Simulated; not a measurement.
# C2H6SSn: reading failed and doubtful runs

Aim: try 3 inputs for C2H6SSn as typed, read how each ends, and find what has to change.

Method: the settings change from run to run; program: unnamed code, Gaussian basis.

### Step 1. The molecule

An earlier PBE0-D4 in a triple-zeta def2 set relaxation fixed the geometry. Sn takes a core potential in def2 sets; no spin-orbit term is included.

SMILES `[CH2]1S[CH2][SnH2]1`, 10 atoms, charge 0, spin multiplicity 1.

Atoms are counted from 1 here; the program's logs count them from 0.

Bond lengths: C1–S2 1.821 Å, C1–Sn4 2.159 Å, C1–H5 1.090 Å, C1–H6 1.090 Å, S2–C3 1.821 Å, C3–Sn4 2.159 Å, C3–H7 1.090 Å, C3–H8 1.090 Å, Sn4–H9 1.709 Å, Sn4–H10 1.709 Å. Angles: S2–C1–Sn4 92.3°, S2–C1–H5 112.0°, S2–C1–H6 112.0°, Sn4–C1–H5 115.0°, Sn4–C1–H6 115.0°, H5–C1–H6 109.7°, C1–S2–C3 97.0°, S2–C3–Sn4 92.3°, S2–C3–H7 112.0°, S2–C3–H8 112.0°, Sn4–C3–H7 115.0°, Sn4–C3–H8 115.0°, H7–C3–H8 109.7°, C1–Sn4–C3 78.4°, C1–Sn4–H9 116.4°, C1–Sn4–H10 116.5°, C3–Sn4–H9 116.4°, C3–Sn4–H10 116.5° and more.

### Step 2. Input 1

Input file in.yaml:

```yaml
crystal:
  periodic: [false, false, false]
  atoms:
    - {symbol: C, position_ang: [-1.085005, 0.777274, -0.589324]}
    - {symbol: S, position_ang: [-1.313470, -1.027722, -0.516106]}
    - {symbol: C, position_ang: [0.282438, -1.422514, 0.266702]}
    - {symbol: Sn, position_ang: [0.861547, 0.656173, 0.336675]}
    - {symbol: H, position_ang: [-1.084518, 1.147233, -1.614517]}
    - {symbol: H, position_ang: [-1.839153, 1.307774, -0.008215]}
    - {symbol: H, position_ang: [0.153343, -1.897530, 1.239097]}
    - {symbol: H, position_ang: [0.904286, -2.052135, -0.369516]}
    - {symbol: H, position_ang: [1.008738, 1.352226, 1.890280]}
    - {symbol: H, position_ang: [2.194792, 1.108022, -0.631976]}
basis:
  gaussian: {orbitals: def2-mTZVPP, point_charges: [{charge: 2.00, position_ang: [6.119, -0.097, -0.269]}]}
magnetization: {spin_polarized: true, initial_magnetization: 1}
hamiltonian: {xc: {name: B97M-V}}
```

Command:

```bash
$ dft run in.yaml --threads 4 --pin off --events-out ev --progress --plain --max-ram 10444MiB
```

The log of the run:

```text
Error: a molecule whose nuclei and cores have a total charge of 56 cannot have a net charge of 0 together with 1 unpaired electrons
```

Run time: 0.05 s. Hardware: 4 threads of AMD EPYC 7R13, shared host.

What is wrong: The program refused the input. The number of unpaired electrons doesn't fit the electron count. 

### Step 3. Input 2

Input file in.yaml:

```yaml
crystal:
  periodic: [false, false, false]
  atoms:
    - {symbol: C, position_ang: [-1.085005, 0.777274, -0.589324]}
    - {symbol: S, position_ang: [-1.313470, -1.027722, -0.516106]}
    - {symbol: C, position_ang: [0.282438, -1.422514, 0.266702]}
    - {symbol: Sn, position_ang: [0.861547, 0.656173, 0.336675]}
    - {symbol: H, position_ang: [-1.084518, 1.147233, -1.614517]}
    - {symbol: H, position_ang: [-1.839153, 1.307774, -0.008215]}
    - {symbol: H, position_ang: [0.153343, -1.897530, 1.239097]}
    - {symbol: H, position_ang: [0.904286, -2.052135, -0.369516]}
    - {symbol: H, position_ang: [1.008738, 1.352226, 1.890280]}
    - {symbol: H, position_ang: [-0.785005, 0.827274, -0.539324]}
basis:
  gaussian: {orbitals: def2-TZVPD}
hamiltonian: {xc: {name: PBE-QIDH}}
output: {forces: true}
```

The command is unchanged.

The log of the run, shortened:

```text
Functional definition: PBE-QIDH
  name "PBE-QIDH"
  cite "Brémond, Sancho-García, Pérez-Jiménez & Adamo, J. Chem. Phys. 141, 031101 (2014) doi:10.1063/1.4890314"
  cite "Perdew, Burke & Ernzerhof, Phys. Rev. Lett. 77, 3865 (1996) doi:10.1103/PhysRevLett.77.3865"
[...]
1710 factors; integrals over basis functions are off by at most 8.9e-4 eV
[...]
mean field -18725.60915004 eV, -688.1534435902 hartree, gradient 6.9e-6 eV, S^2 0.000000; 0 other end points of the search recorded, 0 dependent functions left out
11 core orbitals not correlated: weight in the atoms' cores, before any rotation towards them, 0.999 or more for the frozen orbitals, at most 0.000 for the correlated occupied ones
reference -18725.60916923 eV, -688.1534442955 hartree; 17, 17 occupied and 202, 202 virtual orbitals, 1710 factors
second order -26.17041532 eV of doubles, -0.00000000 eV of singles
[...]
Atom 0 at    -1.085005     0.777274    -0.589324 Å, force  -582.745037   -97.425497  -100.415593 eV/Å
Atom 1 at    -1.313470    -1.027722    -0.516106 Å, force     0.075065     0.451597    -0.036179 eV/Å
Atom 2 at     0.282438    -1.422514     0.266702 Å, force    -0.643282    -0.035710     0.720996 eV/Å
Atom 3 at     0.861547     0.656173     0.336675 Å, force     5.358157     0.493879    -0.432237 eV/Å
Atom 4 at    -1.084518     1.147233    -1.614517 Å, force    -0.635447    -0.516161     1.065988 eV/Å
Atom 5 at    -1.839153     1.307774    -0.008215 Å, force     1.277094    -0.528249    -0.564713 eV/Å
Atom 6 at     0.153343    -1.897530     1.239097 Å, force    -0.281599    -0.066052    -0.199347 eV/Å
Atom 7 at     0.904286    -2.052135    -0.369516 Å, force    -0.083964     0.355153    -0.038148 eV/Å
Atom 8 at     1.008738     1.352226     1.890280 Å, force    -0.910404    -0.303031     0.960297 eV/Å
Atom 9 at    -0.785005     0.827274    -0.539324 Å, force   578.589417    97.574072    98.938936 eV/Å
Dipole moment:    -0.337091     0.060424     0.002886 e Å
```

Run time: 23 s. Hardware: 4 threads of AMD EPYC 7R13, shared host; peak memory 0.88 GiB.

What is wrong: The run converged, but a converged run isn't a right one. One atom was put on top of another. The shortest distance is 0.31 Å (C1–H10), against 1.09 Å in the relaxed molecule. Its energy is no property of the relaxed molecule. Cure: restore the atom's position.

### Step 4. Input 3

Input file in.yaml:

```yaml
crystal:
  periodic: [false, false, false]
  atoms:
    - {symbol: C, position_ang: [-1.085005, 0.777274, -0.589324]}
    - {symbol: S, position_ang: [-1.313470, -1.027722, -0.516106]}
    - {symbol: C, position_ang: [0.282438, -1.422514, 0.266702]}
    - {symbol: Sn, position_ang: [0.861547, 0.656173, 0.336675]}
    - {symbol: H, position_ang: [-1.084518, 1.147233, -1.614517]}
    - {symbol: H, position_ang: [-1.839153, 1.307774, -0.008215]}
    - {symbol: D, position_ang: [0.153343, -1.897530, 1.239097]}
    - {symbol: H, position_ang: [0.904286, -2.052135, -0.369516]}
    - {symbol: H, position_ang: [1.008738, 1.352226, 1.890280]}
    - {symbol: H, position_ang: [2.194792, 1.108022, -0.631976]}
basis:
  gaussian: {orbitals: def2-mTZVP, final_grid: {core_spheres: 8, valence_spheres: 7, degree: 23}}
hamiltonian: {xc: {name: HF}}
correlation: {method: bccd_t}
```

The command is unchanged.

The log of the run:

```text
Error: YAML parse error: error: line 10 column 16: `D` is not an element symbol (H … Og, case-exact)
  --> <input>:10:16
   |
 8 |     - {symbol: H, position_ang: [-1.084518, 1.147233, -1.614517]}
 9 |     - {symbol: H, position_ang: [-1.839153, 1.307774, -0.008215]}
10 |     - {symbol: D, position_ang: [0.153343, -1.897530, 1.239097]}
   |                ^ `D` is not an element symbol (H … Og, case-exact)
11 |     - {symbol: H, position_ang: [0.904286, -2.052135, -0.369516]}
12 |     - {symbol: H, position_ang: [1.008738, 1.352226, 1.890280]}
   |
```

Wall time 0.05 s (4 threads of AMD EPYC 7R13, shared host).

What is wrong: The program refused the input. An element symbol is wrong. To mend it, correct the symbol.

### Step 5. How the tries ended

```csv
input,level,ended,cause,time
1,B97M-V/def2-mTZVPP,refused,the number of unpaired electrons doesn't fit the electron count,0.05 s
2,PBE-QIDH/def2-TZVPD,converged,one atom was put on top of another,23 s
3,BCCD(T)/def2-mTZVP,refused,an element symbol is wrong,0.05 s
```

2 refused, 1 converged. A refusal costs next to no computing time. The dangerous case is the input that converges on a wrong geometry, charge, spin, basis or grid: often only a look at the input shows it.
